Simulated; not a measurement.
**As2H3 (doublet): trial inputs and their diagnosis at distance As1–As2 = 5.447 Å**

5 inputs are run for As2H3 (doublet) as typed; the log has to tell whether the result can be used and what must change.

Method: the settings change from run to run; program: unnamed code, Gaussian basis.

34 further runs of the same task are left out: 5 for a known fault of the program, 22 that didn't finish, 7 set aside as unsound or not needed.

## 1. The system

The geometry derives from a PBE0/def2-TZVP stationary point (not a proven minimum). One bond is set to the value named and the two fragments are kept rigid. No spin-orbit coupling is included. 

5 atoms, charge 0, spin multiplicity 2.

Atoms are counted from 1 here; the program's logs count them from 0.

Bond lengths: As1–H3 1.524 Å, As1–H4 1.522 Å, As2–H5 1.528 Å. Angles: H3–As1–H4 92.9°.

## 2. Attempt 1

in.yaml reads:

```yaml
crystal:
  periodic: [false, false, false]
  atoms:
    - {symbol: As, position_ang: [0.434929, -0.108825, 2.128381]}
    - {symbol: As, position_ang: [0.287555, -0.263087, -3.314439]}
    - {symbol: H, position_ang: [-0.905544, 0.598868, 2.281986]}
    - {symbol: H, position_ang: [-0.188955, -1.488622, 2.281413]}
    - {symbol: H, position_ang: [0.372016, 1.261666, -3.377342]}
basis:
  gaussian: {orbitals: STO-3G, fitting: {mean_field: def2-universal-jkfit}}
magnetization: {spin_polarized: false, initial_magnetization: 1}
correlation: {method: fic_mrcisd_q, electrons: outside_noble_gas, active_space: {window: {electrons: 5, orbitals: 3}, states: [{multiplicity: 2, weights: [1, 1, 0.5, 1]}]}}
accuracy: high
```

Started as:

```
$ dft run in.yaml --threads 1 --pin off --events-out ev --progress --plain --max-ram 2393MiB
```

The log of the run:

```text
Functional definition: HF
  name "HF"
  cite "Fock, Z. Phys. 61, 126 (1930) doi:10.1007/BF01340294"
  parent pbe
  exchange = exact_x
  correlation = 0
586 factors; integrals over basis functions are off by at most 1.7e-2 eV
mean field evaluation 1: about -120271.0289 eV, gradient 1.3e1 eV
mean field evaluation 2: about -120241.8186 eV, gradient 2.7e1 eV
mean field evaluation 4: about -120278.3577 eV, gradient 1.3e0 eV
mean field evaluation 8: about -120278.3912 eV, gradient 3.5e-2 eV
mean field evaluation 16: about -120278.3938 eV, gradient 4.1e-2 eV
mean field evaluation 32: about -120278.3961 eV, gradient 1.7e-1 eV
mean field evaluation 64: about -120278.3835 eV, gradient 1.9e-3 eV
mean field -120278.39662872 eV, -4420.1495484801 hartree, gradient 1.6e-8 eV, S^2 0.750000; 7 other end points of the search recorded, 0 dependent functions left out
reference -120278.39662872 eV, -4420.1495484801 hartree; 35, 34 occupied and 4, 5 virtual orbitals, 586 factors
Error: 4 states are sought, and the space of determinants holds 3 states of this symmetry and spin
```

Wall time 3.9 s (1 thread of Arm Neoverse V1, shared host).

What is wrong: The run stopped with an error. It says: «4 states are sought, and the space of determinants holds 3 states of this symmetry and spin». Cure: ask for fewer states or enlarge the space.

## 3. Attempt 2

in.yaml reads:

```yaml
crystal:
  periodic: [false, false, false]
  atoms:
    - {symbol: As, position_ang: [0.434929, -0.108825, 2.128381]}
    - {symbol: As, position_ang: [0.287555, -0.263087, -3.314439]}
    - {symbol: H, position_ang: [-0.905544, 0.598868, 2.281986]}
    - {symbol: H, position_ang: [-0.188955, -1.488622, 2.281413]}
    - {symbol: H, position_ang: [0.372016, 1.261666, -3.377342]}
basis:
  gaussian: {orbitals: cc-pVDZ}
magnetization: {spin_polarized: false, initial_magnetization: 1}
correlation: {method: dmrg, electrons: valence}
```

The command is unchanged.

The log of the run:

```text
Error: YAML parse error: error: line 12 column 23: unknown variant `dmrg`, expected one of mp2, rpa, ccsd, ccsd_t, bccd, bccd_t, ccsdt, ccsdt_q, ccsdt_q_b, ccsdtq, fci, sc_nevpt2, fic_nevpt4_sd, fic_mrcisd_q, fic_mrcisd_q_relaxed
  --> <input>:12:23
   |
10 |   gaussian: {orbitals: cc-pVDZ}
11 | magnetization: {spin_polarized: false, initial_magnetization: 1}
12 | correlation: {method: dmrg, electrons: valence}
   |                       ^ unknown variant `dmrg`, expected one of mp2, rpa, ccsd, ccsd_t, bccd, bccd_t, ccsdt, ccsdt_q, ccsdt_q_b, ccsdtq, fci, sc_nevpt2, fic_nevpt4_sd, fic_mrcisd_q, fic_mrcisd_q_relaxed
```

It took 0.03 s on 1 thread of Arm Neoverse V1, shared host.

**Diagnosis.** The run was refused. The method's name isn't one that the program knows. Fix: name one from the list in the message.

## 4. Attempt 3

in.yaml reads:

```yaml
crystal:
  periodic: [false, false, false]
  atoms:
    - {symbol: As, position_ang: [0.434929, -0.108825, 2.128381]}
    - {symbol: As, position_ang: [0.287555, -0.263087, -3.314439]}
    - {symbol: H, position_ang: [-0.905544, 0.598868, 2.281986]}
    - {symbol: H, position_ang: [-0.188955, -1.488622, 2.281413]}
    - {symbol: H, position_ang: [0.372016, 1.261666, -3.377342]}
basis:
  gaussian: {orbitals: cc-pVDZ}
magnetization: {spin_polarized: false, initial_magnetization: 1}
correlation: {method: mp2, frozen_orbitals: {As: 20}}
output: {forces: true}
```

The command is unchanged.

The log of the run:

```text
Functional definition: HF
  name "HF"
  cite "Fock, Z. Phys. 61, 126 (1930) doi:10.1007/BF01340294"
  parent pbe
  exchange = exact_x
  correlation = 0
Error: "frozen_orbitals" has no count for H
```

It took 0.03 s on 1 thread of Arm Neoverse V1, shared host.

Diagnosis: The run was refused. The frozen-orbital counts are incomplete or too large. To mend it, leave frozen_orbitals out, or give each element a count that its core has.

## 5. Attempt 4

in.yaml reads:

```yaml
crystal:
  periodic: [false, false, false]
  atoms:
    - {symbol: As, position_ang: [0.434929, -0.108825, 2.128381]}
    - {symbol: As, position_ang: [0.287555, -0.263087, -3.314439]}
    - {symbol: H, position_ang: [-0.905544, 0.598868, 2.281986]}
    - {symbol: H, position_ang: [-0.188955, -1.488622, 2.281413]}
    - {symbol: H, position_ang: [0.372016, 1.261666, -3.377342]}
basis:
  gaussian: {orbitals: cc-pVDZ, fitting: {mean_field: def2-universal-jkfit}}
magnetization: {spin_polarized: false, initial_magnetization: 1}
correlation: {method: fic_mrcisd_q, electrons: outside_noble_gas, active_space: {window: {electrons: 3, orbitals: 3}, states: [{multiplicity: 2, irrep: 12, weights: [1]}]}}
```

The command is unchanged.

The log of the run:

```text
Functional definition: HF
  name "HF"
  cite "Fock, Z. Phys. 61, 126 (1930) doi:10.1007/BF01340294"
  parent pbe
  exchange = exact_x
  correlation = 0
586 factors; integrals over basis functions are off by at most 4.1e-1 eV
mean field evaluation 1: about -121628.9426 eV, gradient 1.8e1 eV
mean field evaluation 2: about -121604.5866 eV, gradient 5.2e1 eV
mean field evaluation 4: about -121633.8871 eV, gradient 4.0e0 eV
mean field evaluation 8: about -121634.0631 eV, gradient 1.6e-1 eV
mean field evaluation 16: about -121634.0634 eV, gradient 6.6e-2 eV
mean field evaluation 32: about -121634.0529 eV, gradient 1.4e0 eV
mean field evaluation 64: about -121634.0634 eV, gradient 1.1e-2 eV
mean field -121634.06818206 eV, -4469.9695591582 hartree, gradient 1.7e-6 eV, S^2 0.750000; 6 other end points of the search recorded, 0 dependent functions left out
reference -121634.06818206 eV, -4469.9695591582 hartree; 35, 34 occupied and 34, 35 virtual orbitals, 586 factors
Error: the irrep 12 is not accepted for these orbitals, which take A, or 1 to 1
```

Run time: 12 s. Hardware: 1 thread of Arm Neoverse V1, shared host.

Diagnosis: The run stopped with an error. The symmetry label isn't in the molecule's group. Fix: name an irrep that the log lists.

## 6. Attempt 5

in.yaml reads:

```yaml
crystal:
  periodic: [false, false, false]
  atoms:
    - {symbol: As, position_ang: [0.434929, -0.108825, 2.128381]}
    - {symbol: As, position_ang: [0.287555, -0.263087, -3.314439]}
    - {symbol: H, position_ang: [-0.905544, 0.598868, 2.281986]}
    - {symbol: H, position_ang: [-0.188955, -1.488622, 2.281413]}
    - {symbol: H, position_ang: [0.372016, 1.261666, -3.377342]}
basis:
  gaussian: {orbitals: cc-pVDZ}
magnetization: {spin_polarized: false, initial_magnetization: 1}
hamiltonian: {xc: r2scan}
correlation: {active_space: {window: {electrons: 3, orbitals: 3}}}
scf: {omitted_lower_state_checks: [cluster_reference]}
```

Launched as before.

The log of the run:

```text
Error: invalid value for `correlation.active_space`: it starts from restricted Hartree–Fock orbitals; set hamiltonian.xc: hf without magnetization.spin_polarized
```

Wall time 0.03 s (1 thread of Arm Neoverse V1, shared host).

**Diagnosis.** The run was refused. An active space is asked on a functional's orbitals. Cure: start from Hartree-Fock.

## 7. How the runs ended

```csv
attempt,level,ended,cause,time
1,"MRCISD+Q(5,3)/STO-3G",stopped by an error,"4 states are sought, and the space of determinants holds 3 states of this symmetry and spin",3.9 s
2,'dmrg'/cc-pVDZ,refused,the method's name isn't one that the program knows,0.03 s
3,MP2 on ROHF/cc-pVDZ,refused,the frozen-orbital counts are incomplete or too large,0.03 s
4,"MRCISD+Q(3,3)/cc-pVDZ",stopped by an error,the symmetry label isn't in the molecule's group,12 s
5,"CASSCF(3,3)/cc-pVDZ",refused,an active space is asked on a functional's orbitals,0.03 s
```

2 stopped by an error, 3 refused.
